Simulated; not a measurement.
# CH₃Cl₃GeS: one molecule under many settings

How do the results and run time of CH₃Cl₃GeS respond when the settings are drawn wide?

Method: the settings change from run to run; program: unnamed code, Gaussian basis.

### 1 The molecule

The structure was relaxed beforehand with PBE0-D4 in a triple-zeta def2 set.

SMILES `C[S][Ge]([Cl])([Cl])[Cl]`, 9 atoms, charge 0, spin multiplicity 1.

Atoms are counted from 1 here; the program's logs count them from 0.

Bond lengths: C1–S2 1.816 Å, C1–H7 1.089 Å, C1–H8 1.089 Å, C1–H9 1.090 Å, S2–Ge3 2.179 Å, Ge3–Cl4 2.137 Å, Ge3–Cl5 2.123 Å, Ge3–Cl6 2.137 Å. Angles: S2–C1–H7 111.1°, S2–C1–H8 111.1°, S2–C1–H9 105.6°, H7–C1–H8 110.7°, H7–C1–H9 109.2°, H8–C1–H9 109.2°, C1–S2–Ge3 98.6°, S2–Ge3–Cl4 112.1°, S2–Ge3–Cl5 108.7°, S2–Ge3–Cl6 112.0°, Cl4–Ge3–Cl5 109.1°, Cl4–Ge3–Cl6 105.8°, Cl5–Ge3–Cl6 109.1°.

### 2 r2SCANh/cc-pVDZ

This run has D3(BJ) with three-body dispersion.

in.yaml reads:

```yaml
crystal:
  periodic: [false, false, false]
  atoms:
    - {symbol: C, position_ang: [-0.071656, -1.339842, 0.890086]}
    - {symbol: S, position_ang: [1.265194, -0.638669, -0.119435]}
    - {symbol: Ge, position_ang: [0.233516, 1.142432, -0.833220]}
    - {symbol: Cl, position_ang: [-1.533021, 0.659664, -1.934122]}
    - {symbol: Cl, position_ang: [1.554371, 2.236585, -2.084715]}
    - {symbol: Cl, position_ang: [-0.406361, 2.396660, 0.774032]}
    - {symbol: H, position_ang: [-0.347113, -0.664011, 1.698371]}
    - {symbol: H, position_ang: [-0.939408, -1.580592, 0.277725]}
    - {symbol: H, position_ang: [0.332979, -2.258530, 1.314179]}
basis:
  gaussian: {orbitals: cc-pVDZ}
hamiltonian: {xc: {name: r2SCANh}, dispersion: d3bjatm}
output: {forces: true}
```

Run with:

```console
> dft run in.yaml --threads 4 --pin off --events-out ev --progress --plain --max-ram 11315MiB
```

Log, cut to the lines that bear on the results:

```text
Functional definition: r2SCANh
  name "r2SCANh"
  cite "Bursch, Neugebauer, Ehlert & Grimme, J. Chem. Phys. 156, 134105 (2022) doi:10.1063/5.0086040"
  cite "Furness, Kaplan, Ning, Perdew & Sun, J. Phys. Chem. Lett. 11, 8208 (2020) doi:10.1021/acs.jpclett.0c02405"
  cite "Furness, Kaplan, Ning, Perdew & Sun, J. Phys. Chem. Lett. 11, 9248 (2020) doi:10.1021/acs.jpclett.0c03077"
  parent r2scan
[...]
1365 factors; integrals over basis functions are off by at most 8.0e-4 eV
[...]
mean field -106007.05986396 eV, -3895.6875958347 hartree, gradient 4.0e-5 eV, S^2 0.000000; 0 other end points of the search recorded, 0 dependent functions left out
[...]
reference -106007.05987217 eV, -3895.6875961362 hartree; 54, 54 occupied and 74, 74 virtual orbitals, 1365 factors
Total energy: -106007.17531309 eV, -3895.6918385120 hartree
Atom 0 at    -0.071656    -1.339842     0.890086 Å, force    -0.048914    -0.012788     0.028985 eV/Å
Atom 1 at     1.265194    -0.638669    -0.119435 Å, force     0.303682     0.014568    -0.136183 eV/Å
Atom 2 at     0.233516     1.142432    -0.833220 Å, force     0.076906    -0.121391     0.045860 eV/Å
Atom 3 at    -1.533021     0.659664    -1.934122 Å, force    -0.212655    -0.057818    -0.130213 eV/Å
Atom 4 at     1.554371     2.236585    -2.084715 Å, force     0.151167     0.123907    -0.142510 eV/Å
Atom 5 at    -0.406361     2.396660     0.774032 Å, force    -0.078280     0.149595     0.192493 eV/Å
Atom 6 at    -0.347113    -0.664011     1.698371 Å, force    -0.066912     0.169415     0.208905 eV/Å
Atom 7 at    -0.939408    -1.580592     0.277725 Å, force    -0.219038    -0.065745    -0.156804 eV/Å
Atom 8 at     0.332979    -2.258530     1.314179 Å, force     0.094044    -0.199741     0.089466 eV/Å
Dipole moment:    -0.073237    -0.430151     0.307139 e Å
```

Wall time 6.5 s (4 threads of Arm Neoverse V2, shared host).

Largest force 0.333 eV/Å, dipole 2.56 D.

### 3 RPBE/x2c-TZVPPall

Options: a grid of angular degree 47.

in.yaml: that of step 2 with these lines changed.

```diff
@@ -13,4 +13,4 @@
 basis:
-  gaussian: {orbitals: cc-pVDZ}
-hamiltonian: {xc: {name: r2SCANh}, dispersion: d3bjatm}
+  gaussian: {orbitals: x2c-TZVPPall, final_grid: {core_spheres: 20, valence_spheres: 16, degree: 47}}
+hamiltonian: {xc: {name: RPBE}}
 output: {forces: true}
```

Launched as before.

Log, cut to the lines that bear on the results:

```text
Functional definition: RPBE
  name "RPBE"
  cite "Hammer, Hansen & Nørskov, Phys. Rev. B 59, 7413 (1999) doi:10.1103/PhysRevB.59.7413"
  cite "Perdew, Burke & Ernzerhof, Phys. Rev. Lett. 77, 3865 (1996) doi:10.1103/PhysRevLett.77.3865"
[...]
1920 factors; their error is unknown
[...]
mean field -106747.18093423 eV, -3922.8865434949 hartree, gradient 1.2e-5 eV, S^2 0.000000; 0 other end points of the search recorded, 0 dependent functions left out
[...]
reference -106747.18097459 eV, -3922.8865449781 hartree; 54, 54 occupied and 235, 235 virtual orbitals, 1920 factors
Total energy: -106747.18097459 eV, -3922.8865449781 hartree
Relativity: scalar
Atom 0 at    -0.071656    -1.339842     0.890086 Å, force    -0.164827    -0.095863     0.130740 eV/Å
Atom 1 at     1.265194    -0.638669    -0.119435 Å, force     0.619914    -0.284056    -0.076409 eV/Å
Atom 2 at     0.233516     1.142432    -0.833220 Å, force     0.061311    -0.069439     0.018918 eV/Å
Atom 3 at    -1.533021     0.659664    -1.934122 Å, force    -0.564547    -0.138108    -0.375030 eV/Å
Atom 4 at     1.554371     2.236585    -2.084715 Å, force     0.425620     0.340452    -0.395616 eV/Å
Atom 5 at    -0.406361     2.396660     0.774032 Å, force    -0.197754     0.427862     0.506404 eV/Å
Atom 6 at    -0.347113    -0.664011     1.698371 Å, force    -0.073266     0.120118     0.195695 eV/Å
Atom 7 at    -0.939408    -1.580592     0.277725 Å, force    -0.200549    -0.076431    -0.110140 eV/Å
Atom 8 at     0.332979    -2.258530     1.314179 Å, force     0.094098    -0.224535     0.105437 eV/Å
Dipole moment:    -0.057170    -0.401322     0.281924 e Å
```

Run time: 8.5 s. Hardware: 4 threads of Arm Neoverse V2, shared host; peak memory 0.6 GiB.

Largest force 0.692 eV/Å, dipole 2.37 D.

### 4 r2SCAN0/6-31G*

Set apart from the defaults: charge +1, multiplicity 2, D3(BJ) with three-body dispersion, relativity set to none.

in.yaml: that of step 3 with these lines changed.

```diff
@@ -13,4 +13,5 @@
 basis:
-  gaussian: {orbitals: x2c-TZVPPall, final_grid: {core_spheres: 20, valence_spheres: 16, degree: 47}}
-hamiltonian: {xc: {name: RPBE}}
-output: {forces: true}
+  gaussian: {orbitals: "6-31G*"}
+total_charge: 1
+magnetization: {spin_polarized: true, initial_magnetization: 1}
+hamiltonian: {xc: {name: r2SCAN0}, dispersion: d3bjatm, pseudopotentials: {relativity: none}}
```

The command is unchanged.

Log, cut to the lines that bear on the results:

```text
Functional definition: r2SCAN0
  name "r2SCAN0"
  cite "Bursch, Neugebauer, Ehlert & Grimme, J. Chem. Phys. 156, 134105 (2022) doi:10.1063/5.0086040"
  cite "Furness, Kaplan, Ning, Perdew & Sun, J. Phys. Chem. Lett. 11, 8208 (2020) doi:10.1021/acs.jpclett.0c02405"
  cite "Furness, Kaplan, Ning, Perdew & Sun, J. Phys. Chem. Lett. 11, 9248 (2020) doi:10.1021/acs.jpclett.0c03077"
  parent r2scan
[...]
1210 factors; integrals over basis functions are off by at most 4.9e-4 eV
[...]
mean field -105987.47389971 eV, -3894.9678249243 hartree, gradient 6.7e-5 eV, S^2 0.756771; 2 other end points of the search recorded, 0 dependent functions left out
reference -105987.47390859 eV, -3894.9678252504 hartree; 54, 53 occupied and 78, 79 virtual orbitals, 1210 factors
Total energy: -105987.60297872 eV, -3894.9725684905 hartree
```

It took 12 s on 4 threads of Arm Neoverse V2, shared host; peak memory 0.64 GiB.

⟨S²⟩ 0.757.

### 5 CAM-B3LYP/cc-pVTZ

Set apart from the defaults: multiplicity 3.

in.yaml: that of step 4 with these lines changed.

```diff
@@ -13,5 +13,5 @@
 basis:
-  gaussian: {orbitals: "6-31G*"}
-total_charge: 1
-magnetization: {spin_polarized: true, initial_magnetization: 1}
-hamiltonian: {xc: {name: r2SCAN0}, dispersion: d3bjatm, pseudopotentials: {relativity: none}}
+  gaussian: {orbitals: cc-pVTZ}
+magnetization: {spin_polarized: true, initial_magnetization: 2}
+hamiltonian: {xc: {name: CAM-B3LYP}}
+output: {forces: true}
```

Launched as before.

Log, cut to the lines that bear on the results:

```text
Functional definition: CAM-B3LYP
  name "CAM-B3LYP"
  cite "Yanai, Tew & Handy, Chem. Phys. Lett. 393, 51 (2004) doi:10.1016/j.cplett.2004.06.011"
  cite "Iikura, Tsuneda, Yanai & Hirao, J. Chem. Phys. 115, 3540 (2001) doi:10.1063/1.1383587"
  cite "Becke, Phys. Rev. A 38, 3098 (1988) doi:10.1103/PhysRevA.38.3098"
  cite "Lee, Yang & Parr, Phys. Rev. B 37, 785 (1988) doi:10.1103/PhysRevB.37.785"
  cite "Vosko, Wilk & Nusair, Can. J. Phys. 58, 1200 (1980) doi:10.1139/p80-159"
[...]
  # Exact exchange under (alpha + beta erf(omega r))/r, Becke's under what is left of 1/r.
[...]
1899 factors; their error is unknown
364 factors; integrals over basis functions are off by at most 9.2e-6 eV
[...]
mean field -106015.05657617 eV, -3895.9814695879 hartree, gradient 1.9e-5 eV, S^2 2.009548; 4 other end points of the search recorded, 0 dependent functions left out
[...]
Total energy: -106015.05672200 eV, -3895.9814749469 hartree
Atom 0 at    -0.071656    -1.339842     0.890086 Å, force     0.452813    -0.348653     0.039861 eV/Å
Atom 1 at     1.265194    -0.638669    -0.119435 Å, force     2.774032    -4.692088     1.855804 eV/Å
Atom 2 at     0.233516     1.142432    -0.833220 Å, force    -2.004896     2.874746    -1.010564 eV/Å
Atom 3 at    -1.533021     0.659664    -1.934122 Å, force    -1.739804    -0.558566    -1.331441 eV/Å
Atom 4 at     1.554371     2.236585    -2.084715 Å, force     1.118157     0.653658    -0.884567 eV/Å
Atom 5 at    -0.406361     2.396660     0.774032 Å, force    -0.472667     1.396586     1.715122 eV/Å
Atom 6 at    -0.347113    -0.664011     1.698371 Å, force    -0.039651     0.245465    -0.185540 eV/Å
Atom 7 at    -0.939408    -1.580592     0.277725 Å, force    -0.015975     0.280229    -0.131522 eV/Å
Atom 8 at     0.332979    -2.258530     1.314179 Å, force    -0.072009     0.148621    -0.067153 eV/Å
Dipole moment:     0.253511    -1.097423     0.599367 e Å
```

Wall time 33 s (4 threads of Arm Neoverse V2, shared host); peak memory 1.8 GiB.

Largest force 5.758 eV/Å, dipole 6.13 D, ⟨S²⟩ 2.010.

### 6 B3LYP5/def2-TZVP

This run has charge -1, multiplicity 2, relativity set to scalar.

in.yaml: that of step 5 with these lines changed.

```diff
@@ -13,5 +13,6 @@
 basis:
-  gaussian: {orbitals: cc-pVTZ}
-magnetization: {spin_polarized: true, initial_magnetization: 2}
-hamiltonian: {xc: {name: CAM-B3LYP}}
+  gaussian: {orbitals: def2-TZVP}
+total_charge: -1
+magnetization: {spin_polarized: true, initial_magnetization: 1}
+hamiltonian: {xc: {name: B3LYP5}, pseudopotentials: {relativity: scalar}}
 output: {forces: true}
```

The command is unchanged.

Log, cut to the lines that bear on the results:

```text
Functional definition: B3LYP5
  name "B3LYP5"
  cite "Stephens, Devlin, Chabalowski & Frisch, J. Phys. Chem. 98, 11623 (1994) doi:10.1021/j100096a001"
  cite "Becke, Phys. Rev. A 38, 3098 (1988) doi:10.1103/PhysRevA.38.3098"
  cite "Lee, Yang & Parr, Phys. Rev. B 37, 785 (1988) doi:10.1103/PhysRevB.37.785"
  cite "Vosko, Wilk & Nusair, Can. J. Phys. 58, 1200 (1980) doi:10.1139/p80-159"
[...]
1761 factors; their error is unknown
[...]
mean field -106601.56516195 eV, -3917.5352625657 hartree, gradient 3.0e-5 eV, S^2 0.752156; 0 other end points of the search recorded, 0 dependent functions left out
[...]
reference -106601.56545586 eV, -3917.5352733665 hartree; 55, 54 occupied and 190, 191 virtual orbitals, 1761 factors
Total energy: -106601.56545586 eV, -3917.5352733665 hartree
Relativity: scalar
Atom 0 at    -0.071656    -1.339842     0.890086 Å, force     0.013682    -0.111054     0.066850 eV/Å
Atom 1 at     1.265194    -0.638669    -0.119435 Å, force     2.015483    -2.388648     0.693261 eV/Å
Atom 2 at     0.233516     1.142432    -0.833220 Å, force    -0.003343    -0.264707     0.171274 eV/Å
Atom 3 at    -1.533021     0.659664    -1.934122 Å, force    -2.866455    -0.851108    -1.876379 eV/Å
Atom 4 at     1.554371     2.236585    -2.084715 Å, force     2.114704     1.489130    -1.835496 eV/Å
Atom 5 at    -0.406361     2.396660     0.774032 Å, force    -0.968306     2.075836     2.686396 eV/Å
Atom 6 at    -0.347113    -0.664011     1.698371 Å, force    -0.112897     0.019594     0.008712 eV/Å
Atom 7 at    -0.939408    -1.580592     0.277725 Å, force    -0.099125     0.040345     0.040681 eV/Å
Atom 8 at     0.332979    -2.258530     1.314179 Å, force    -0.093742    -0.009388     0.044702 eV/Å
Dipole moment:    -0.061245    -0.321803     0.232559 e Å
```

Run time: 16 s. Hardware: 4 threads of Arm Neoverse V2, shared host; peak memory 1.4 GiB.

Largest force 3.530 eV/Å, ⟨S²⟩ 0.752.

[end of part 1 of 2]
